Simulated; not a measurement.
# Ta2CN: energies, forces and stress near the listed structure

A set of self-consistent runs on Ta2CN under random distortions, swapped elements, other functionals, to map its energy surface near the listed cell.

Computed with an electronic-structure code (DFT PBE, scalar-relativistic, plane waves, PAW, unless a step's input says otherwise).

### Step 1. The system as given

The structure is tetragonal, space group P4/mmm (No. 123). The conventional cell has a = 3.147 Å, b = 3.147 Å, c = 4.458 Å, α = 90.00°, β = 90.00°, γ = 90.00°. Ta (site symmetry 4/mmm) has 4 N at 2.23 Å and 2 C at 2.23 Å as nearest neighbours. Around Ta (site symmetry 4/mmm) lie 4 C at 2.23 Å and 2 N at 2.23 Å. C (site symmetry 4/mmm) has 6 Ta at 2.23 Å as nearest neighbours. Around N (site symmetry 4/mmm) lie 6 Ta at 2.23 Å.

As a file:

```xyz
4
Lattice="3.1468 0.0000 0.0000 0.0000 3.1468 0.0000 0.0000 0.0000 4.4577" Properties=species:S:1:pos:R:3 pbc="T T T"
Ta    0.0000    0.0000    0.0000
Ta    1.5734    1.5734    2.2288
C     0.0000    0.0000    2.2288
N     1.5734    1.5734    0.0000
```

The structure comes from the Materials Project (structure only).

### Step 2. Functional and cell changed: PBEsol

What differs from the listed cell: strain xx, yy, zz, yz, xz, xy = +1.3, +1.3, -4.7, +0.0, +0.0, +0.0 %.

Contents of input.yaml:

```yaml
crystal:
  lattice:
    - [3.1875491003, 0.0, 0.0]
    - [0.0, 3.1875491003, 0.0]
    - [0.0, 0.0, 4.248009792]
  atoms:
    - { symbol: Ta, position: [0.0, 0.0, 0.0] }
    - { symbol: Ta, position: [0.5, 0.5, 0.5] }
    - { symbol: C, position: [0.0, 0.0, 0.5] }
    - { symbol: "N", position: [0.5, 0.5, 0.0] }
basis:
  ecutwfc: 420
kpoints:
  mp_grid: { grid: [14, 14, 10] }
hamiltonian:
  xc: pbesol
scf:
  occupations: { method: gaussian, width: 0.1 }
output:
  forces: true
  stress: true
  eigenvalues: true
```

Command:

```sh
$ dft run input.yaml --threads 1 --pin off --max-ram 1331MiB --backend cpu --events-out ev --progress --plain --runs-dir out
```

What it wrote, shortened:

```text
Warning: RAYON_NUM_THREADS=1 ignored (pool sized by the plan → 1); use --threads N
[...]
Pseudopotentials: kind: paw
Pseudopotential: Ta, paw, valence charge 13, recommended cutoff 420 eV (normal), Ta.paw
Pseudopotential: C, paw, valence charge 4, recommended cutoff 420 eV (normal), C.paw
Pseudopotential: N, paw, valence charge 5, recommended cutoff 420 eV (normal), N.paw
Functional definition: PBEsol
[...]
Crystal: 4 atoms, lattice volume = 43.162 Å³
Basis set: ecut = 420 eV, 847 PW (Γ), exchange–correlation on 48×48×60 points (8 copies of the dense FFT grid, shifted against one another)
Bands: 22, of which v1, the nominal top of the filled ones, is band 18 counted from 1 (17 counted from 0)
Symmetry: 16 space group operations
Space group: P4/mmm (ITA 123), of the structure as read, at distance tolerance 3.5e-5 Å
k-points: 216 of 1960
[...]
SCF iter   1: F=—  HF=-20241.467539 eV  |F-HF|=—  |Δ(HF+E_count)|=         —  Δρ=1.34e-2  dr2=8.15e-2  ethr=1.77e-3  ⟨swp⟩=5.2  Hψ=20620  notcnv=0
[...]
SCF iter   6: F=-20241.448145 eV  HF=-20241.448145 eV  |F-HF|=2.02e-8  |Δ(HF+E_count)|=   2.14e-7  Δρ=9.00e-6  dr2=3.51e-8  ethr=2.86e-10  ⟨swp⟩=4.3  Hψ=20408  notcnv=0
[...]
SCF converged after 6 iterations
Free energy (F): -20241.448145 eV
[...]
E sigma→0 (E₀):  -20241.443873 eV
Entropy (-TS):   -0.008544 eV (-2.136 meV/atom)
Fermi energy:    20.844281 eV
[...]
--- Forces (eV/Å), atoms counted from 1 ---
  atom   1  Ta    -0.00000000     0.00000000     0.00000000
  atom   2  Ta     0.00000000     0.00000000     0.00000000
  atom   3  C     -0.00000000    -0.00000000     0.00000000
  atom   4  N      0.00000000    -0.00000000     0.00000000
[...]
--- Stress (GPa, compression-positive) ---
      -13.280375       0.000000       0.000000
        0.000000     -13.280375       0.000000
        0.000000       0.000000      26.899373
  P = ⅓ Tr σ = 0.1129 GPa (1.129 kbar)
--- Band table (eV; the first three rows and the last of 216) ---
  k-point 0: bands = ["-48.2579", "-48.1362", "-15.2028", "-14.8579", "-14.8579", "-14.4891", "-14.4853", "-14.4853", "2.7784", "6.8649", "15.3686", "15.6514", "16.5454", "16.5454", "18.8312", "18.8312", "19.1527", "19.4211", "19.4211", "19.5292", "20.7254", "21.1088"]
[...]
```

Run time: 4.7 s. Hardware: 1 thread of an x86-64 CPU, shared host; peak memory 0.46 GiB.

### Step 3. One element swapped, cell strained: C → Sn, probe on a coarse mesh

What differs from the listed cell: Sn takes all sites of C, and lengths are scaled by 1.078 as a first guess of the size; strain xx, yy, zz, yz, xz, xy = +3.5, +3.5, -2.5, +0.0, +0.0, +0.0 %.

Contents of input.yaml:

```yaml
crystal:
  lattice:
    - [3.509427154, 0.0, 0.0]
    - [0.0, 3.509427154, 0.0]
    - [0.0, 0.0, 4.6832213222]
  atoms:
    - { symbol: Ta, position: [0.0, 0.0, 0.0] }
    - { symbol: Ta, position: [0.5, 0.5, 0.5] }
    - { symbol: Sn, position: [0.0, 0.0, 0.5] }
    - { symbol: "N", position: [0.5, 0.5, 0.0] }
basis:
  ecutwfc: 420
kpoints:
  mp_grid: { grid: [6, 6, 4] }
hamiltonian:
  xc: pbe
scf:
  occupations: { method: gaussian, width: 0.1 }
output:
  forces: true
  stress: true
  eigenvalues: true
```

Command:

```sh
$ dft run input.yaml --threads 1 --pin off --max-ram 1331MiB --backend cpu --events-out ev --progress --plain --runs-dir out
```

What it wrote, shortened:

```text
[...]
SCF converged after 7 iterations
Free energy (F): -26266.591395 eV
[...]
E sigma→0 (E₀):  -26266.586677 eV
Entropy (-TS):   -0.009436 eV (-2.359 meV/atom)
Fermi energy:    19.769542 eV
[...]
--- Forces (eV/Å), atoms counted from 1 ---
  atom   1  Ta    -0.00000000    -0.00000000     0.00000000
  atom   2  Ta     0.00000000     0.00000000     0.00000000
  atom   3  Sn    -0.00000000    -0.00000000     0.00000000
  atom   4  N      0.00000000    -0.00000000     0.00000000
[...]
--- Stress (GPa, compression-positive) ---
       31.241961       0.000000       0.000000
        0.000000      31.241961       0.000000
        0.000000       0.000000      73.310868
  P = ⅓ Tr σ = 45.2649 GPa (452.649 kbar)
--- Band table (eV; the first three rows and the last of 30) ---
  k-point 0: bands = ["-49.4486", "-49.0254", "-16.3196", "-15.9266", "-15.9266", "-15.6960", "-15.6960", "-15.6118", "-3.2328", "-2.9704", "-2.8060", "-2.7891", "-2.7891", "3.7079", "7.5976", "14.6810", "15.8149", "16.2983", "16.2983", "18.1052", "18.1052", "18.6674", "19.6151", [...]
[...]
```

Run time: 1.4 s. Hardware: 1 thread of an x86-64 CPU, shared host; peak memory 0.38 GiB.

### Step 4. One element swapped, cell strained: C → Sn

Edit input.yaml of step 3 so:

```diff
@@ -13,3 +13,3 @@
 kpoints:
-  mp_grid: { grid: [6, 6, 4] }
+  mp_grid: { grid: [12, 12, 10] }
 hamiltonian:
```

Command:

```sh
$ dft run input.yaml --threads 1 --pin off --max-ram 1331MiB --backend cpu --events-out ev --progress --plain --runs-dir out
```

What it wrote, shortened:

```text
Warning: RAYON_NUM_THREADS=1 ignored (pool sized by the plan → 1); use --threads N
[...]
[... 2 set-up lines as earlier in the session ...]
Pseudopotential: Sn, paw, valence charge 14, recommended cutoff 420 eV (normal), Sn.paw
[... 1 set-up line as earlier in the session ...]
Functional definition: PBE
[...]
Crystal: 4 atoms, lattice volume = 57.679 Å³
Basis set: ecut = 420 eV, 1139 PW (Γ), exchange–correlation on 48×48×64 points (8 copies of the dense FFT grid, shifted against one another)
Bands: 27, of which v1, the nominal top of the filled ones, is band 23 counted from 1 (22 counted from 0)
[... 1 set-up line as earlier in the session ...]
Space group: P4/mmm (ITA 123), of the structure as read, at distance tolerance 3.9e-5 Å
k-points: 168 of 1440
[...]
SCF iter   1: F=—  HF=-26266.578979 eV  |F-HF|=—  |Δ(HF+E_count)|=         —  Δρ=1.07e-2  dr2=8.69e-2  ethr=1.77e-3  ⟨swp⟩=5.9  Hψ=19567  notcnv=0
[...]
SCF iter   7: F=-26266.563217 eV  HF=-26266.563217 eV  |F-HF|=2.84e-10  |Δ(HF+E_count)|=   6.99e-8  Δρ=2.98e-6  dr2=3.30e-9  ethr=2.22e-10  ⟨swp⟩=6.8  Hψ=18796  notcnv=0
[...]
SCF converged after 7 iterations
Free energy (F): -26266.563217 eV
[...]
E sigma→0 (E₀):  -26266.555153 eV
Entropy (-TS):   -0.016128 eV (-4.032 meV/atom)
Fermi energy:    19.734573 eV
[...]
--- Forces (eV/Å), atoms counted from 1 ---
  atom   1  Ta     0.00000000     0.00000000     0.00000000
  atom   2  Ta     0.00000000     0.00000000     0.00000000
  atom   3  Sn     0.00000000     0.00000000     0.00000000
  atom   4  N      0.00000000     0.00000000     0.00000000
[...]
--- Stress (GPa, compression-positive) ---
       30.794247       0.000000       0.000000
        0.000000      30.794247       0.000000
        0.000000       0.000000      75.254059
  P = ⅓ Tr σ = 45.6142 GPa (456.142 kbar)
--- Band table (eV; the first three rows and the last of 168) ---
[... band rows left out ...]
[...]
```

Wall time 5.8 s (1 thread of an x86-64 CPU, shared host); peak memory 0.5 GiB.

### Step 5. Substitution of an element, cell strained: Ta → W, probe on a coarse mesh

Against the listed cell: W takes all sites of Ta, and lengths are scaled by 0.980 as a first guess of the size; strain xx, yy, zz, yz, xz, xy = -3.7, -3.7, -3.7, +0.0, +0.0, +0.0 %.

Contents of input.yaml:

```yaml
crystal:
  lattice:
    - [2.9712796746, 0.0, 0.0]
    - [0.0, 2.9712796746, 0.0]
    - [0.0, 0.0, 4.2091052198]
  atoms:
    - { symbol: W, position: [0.0, 0.0, 0.0] }
    - { symbol: W, position: [0.5, 0.5, 0.5] }
    - { symbol: C, position: [0.0, 0.0, 0.5] }
    - { symbol: "N", position: [0.5, 0.5, 0.0] }
basis:
  ecutwfc: 420
kpoints:
  mp_grid: { grid: [6, 6, 4] }
hamiltonian:
  xc: pbe
scf:
  occupations: { method: gaussian, width: 0.1 }
output:
  forces: true
  stress: true
  eigenvalues: true
```

Command:

```sh
$ dft run input.yaml --threads 1 --pin off --max-ram 1331MiB --backend cpu --events-out ev --progress --plain --runs-dir out
```

What it wrote, shortened:

```text
Warning: RAYON_NUM_THREADS=1 ignored (pool sized by the plan → 1); use --threads N
[...]
[... 1 set-up line as earlier in the session ...]
Pseudopotential: W, paw, valence charge 14, recommended cutoff 420 eV (normal), W.paw
[... 3 set-up lines as earlier in the session ...]
[...]
Crystal: 4 atoms, lattice volume = 37.160 Å³
Basis set: ecut = 420 eV, 699 PW (Γ), exchange–correlation on 40×40×60 points (8 copies of the dense FFT grid, shifted against one another)
Bands: 23, of which v1, the nominal top of the filled ones, is band 19 counted from 1 (18 counted from 0)
[... 1 set-up line as earlier in the session ...]
Space group: P4/mmm (ITA 123), of the structure as read, at distance tolerance 3.3e-5 Å
k-points: 30 of 144
[...]
SCF iter   1: F=—  HF=-21402.624934 eV  |F-HF|=—  |Δ(HF+E_count)|=         —  Δρ=9.34e-3  dr2=6.10e-2  ethr=1.77e-3  ⟨swp⟩=5.4  Hψ=3104  notcnv=0
[...]
SCF iter   6: F=-21402.617120 eV  HF=-21402.617120 eV  |F-HF|=6.82e-9  |Δ(HF+E_count)|=   1.60e-8  Δρ=9.90e-6  dr2=2.32e-8  ethr=2.70e-10  ⟨swp⟩=7.0  Hψ=3046  notcnv=0
[...]
SCF converged after 6 iterations
Free energy (F): -21402.617120 eV
[...]
E sigma→0 (E₀):  -21402.610421 eV
Entropy (-TS):   -0.013398 eV (-3.350 meV/atom)
Fermi energy:    25.188066 eV
[...]
--- Forces (eV/Å), atoms counted from 1 ---
  atom   1  W     -0.00000000    -0.00000000     0.00000000
  atom   2  W      0.00000000     0.00000000     0.00000000
  atom   3  C     -0.00000000     0.00000000     0.00000000
  atom   4  N      0.00000000     0.00000000     0.00000000
[...]
--- Stress (GPa, compression-positive) ---
       55.916822       0.000000       0.000000
        0.000000      55.916822       0.000000
        0.000000       0.000000      45.417459
  P = ⅓ Tr σ = 52.4170 GPa (524.170 kbar)
--- Band table (eV; the first three rows and the last of 30) ---
[... band rows left out ...]
[...]
```

It took 0.82 s on 1 thread of an x86-64 CPU, shared host; peak memory 0.33 GiB.

### Step 6. Substitution of an element, cell strained: Ta → W

Edit input.yaml of step 5 so:

```diff
@@ -13,3 +13,3 @@
 kpoints:
-  mp_grid: { grid: [6, 6, 4] }
+  mp_grid: { grid: [14, 14, 10] }
 hamiltonian:
```

Command:

```sh
$ dft run input.yaml --threads 1 --pin off --max-ram 1331MiB --backend cpu --events-out ev --progress --plain --runs-dir out
```

What it wrote, shortened:

```text
Warning: RAYON_NUM_THREADS=1 ignored (pool sized by the plan → 1); use --threads N
[...]
[... 5 set-up lines as earlier in the session ...]
[...]
Crystal: 4 atoms, lattice volume = 37.160 Å³
Basis set: ecut = 420 eV, 699 PW (Γ), exchange–correlation on 40×40×60 points (8 copies of the dense FFT grid, shifted against one another)
Bands: 23, of which v1, the nominal top of the filled ones, is band 19 counted from 1 (18 counted from 0)
[... 2 set-up lines as earlier in the session ...]
k-points: 216 of 1960
[...]
SCF iter   1: F=—  HF=-21402.719783 eV  |F-HF|=—  |Δ(HF+E_count)|=         —  Δρ=5.35e-3  dr2=7.89e-3  ethr=1.77e-3  ⟨swp⟩=5.4  Hψ=22534  notcnv=0
[...]
SCF iter   6: F=-21402.719632 eV  HF=-21402.719632 eV  |F-HF|=8.22e-10  |Δ(HF+E_count)|=  2.00e-10  Δρ=4.13e-6  dr2=4.43e-9  ethr=2.70e-10  ⟨swp⟩=6.3  Hψ=18892  notcnv=0
[...]
SCF converged after 6 iterations
Free energy (F): -21402.719632 eV
[...]
E sigma→0 (E₀):  -21402.715360 eV
Entropy (-TS):   -0.008543 eV (-2.136 meV/atom)
Fermi energy:    25.272291 eV
[...]
--- Forces (eV/Å), atoms counted from 1 ---
  atom   1  W      0.00000000    -0.00000000     0.00000000
  atom   2  W      0.00000000     0.00000000     0.00000000
  atom   3  C     -0.00000000    -0.00000000     0.00000000
  atom   4  N      0.00000000     0.00000000     0.00000000
[...]
--- Stress (GPa, compression-positive) ---
       53.556579       0.000000       0.000000
        0.000000      53.556579       0.000000
        0.000000       0.000000      48.957869
  P = ⅓ Tr σ = 52.0237 GPa (520.237 kbar)
--- Band table (eV; the first three rows and the last of 216) ---
[... band rows left out ...]
[...]
```

It took 3.9 s on 1 thread of an x86-64 CPU, shared host; peak memory 0.45 GiB.

### Step 7. A random distortion, cell strained

The change: strain xx, yy, zz, yz, xz, xy = +4.8, +6.0, +0.9, +0.9, -0.8, +0.7 %; atoms moved by 0.06 Å root mean square, at most 0.07 Å.

Contents of input.yaml:

```yaml
crystal:
  lattice:
    - [3.2975915423, 0.0231916728, -0.024702121]
    - [0.0231916728, 3.335384214, 0.0298313512]
    - [-0.034992945, 0.042258996, 4.497551838]
  atoms:
    - { symbol: Ta, position: [-0.0098259579, -0.0146150001, -0.0068914463] }
    - { symbol: Ta, position: [0.5102104795, 0.5130133562, 0.4916952689] }
    - { symbol: C, position: [0.0061523462, -0.0105473332, 0.5035489154] }
    - { symbol: "N", position: [0.49346631, 0.512148977, 0.0116450187] }
basis:
  ecutwfc: 420
kpoints:
  mp_grid: { grid: [12, 12, 8] }
hamiltonian:
  xc: pbe
scf:
  occupations: { method: gaussian, width: 0.1 }
output:
  forces: true
  stress: true
  eigenvalues: true
```

Command:

```sh
$ dft run input.yaml --threads 1 --pin off --max-ram 1331MiB --backend cpu --events-out ev --progress --plain --runs-dir out
```

What it wrote, shortened:

```text
Warning: RAYON_NUM_THREADS=1 ignored (pool sized by the plan → 1); use --threads N
[...]
[... 5 set-up lines as earlier in the session ...]
[...]
Crystal: 4 atoms, lattice volume = 49.458 Å³
Basis set: ecut = 420 eV, 975 PW (Γ), exchange–correlation on 48×48×64 points (8 copies of the dense FFT grid, shifted against one another)
Bands: 22, of which v1, the nominal top of the filled ones, is band 18 counted from 1 (17 counted from 0)
Symmetry: 1 space group operations
Space group: P1 (ITA 1), of the structure as read, at distance tolerance 3.7e-5 Å
k-points: 580 of 1152 (time reversal used)
[...]
SCF iter   1: F=—  HF=-20501.665000 eV  |F-HF|=—  |Δ(HF+E_count)|=         —  Δρ=4.66e-3  dr2=1.59e-2  ethr=1.77e-3  ⟨swp⟩=5.0  Hψ=55158  notcnv=0
[...]
SCF iter   7: F=-20501.662461 eV  HF=-20501.662461 eV  |F-HF|=2.62e-9  |Δ(HF+E_count)|=   1.44e-8  Δρ=2.17e-6  dr2=4.17e-9  ethr=2.86e-10  ⟨swp⟩=4.9  Hψ=43230  notcnv=0
[...]
SCF converged after 7 iterations
Free energy (F): -20501.662461 eV
[...]
E sigma→0 (E₀):  -20501.657022 eV
Entropy (-TS):   -0.010877 eV (-2.719 meV/atom)
Fermi energy:    17.999339 eV
[...]
--- Forces (eV/Å), atoms counted from 1 ---
  atom   1  Ta     0.05575835     0.14260742     0.51664663
  atom   2  Ta    -0.04302632    -0.34517205     0.47766018
  atom   3  C     -0.10926970     0.40290415    -0.40840478
  atom   4  N      0.09653099    -0.20034700    -0.58593484
[...]
--- Stress (GPa, compression-positive) ---
      -31.441226      -1.457420       1.546445
       -1.457420     -33.444548      -1.929532
        1.546445      -1.929532     -16.787064
  P = ⅓ Tr σ = -27.2243 GPa (-272.243 kbar)
--- Band table (eV; the first three rows and the last of 580) ---
[... band rows left out ...]
[...]
```

Run time: 22 s. Hardware: 1 thread of an x86-64 CPU, shared host; peak memory 0.84 GiB.

Sizes of the forces (eV/Å): Ta1 0.54, Ta2 0.59, C3 0.58, N4 0.63.

### Step 8. All points side by side

| step | case | energy (meV/atom) | pressure (GPa) | largest force (eV/Å) | gap on the mesh (eV) |
| --- | --- | --- | --- | --- | --- |
| 2 | functional and cell changed: PBEsol | n/a | 0.1 | 0.00 | 0.00 |
| 4 | one element swapped, cell strained: C → Sn | n/a | 45.6 | 0.00 | 0.00 |
| 6 | substitution of an element, cell strained: Ta → W | n/a | 52.0 | 0.00 | 0.00 |
| 7 | a random distortion, cell strained | +0.0 | -27.2 | 0.63 | 0.00 |

Energies are counted from step 7, with the smearing taken to zero. Other atoms or functionals have another zero of energy (n/a). A gap of 0.00 means none on the mesh at this level.

What this shows: The runs treat Ta, W without spin-orbit coupling. The runs have no spin, so no magnetic state was tried.
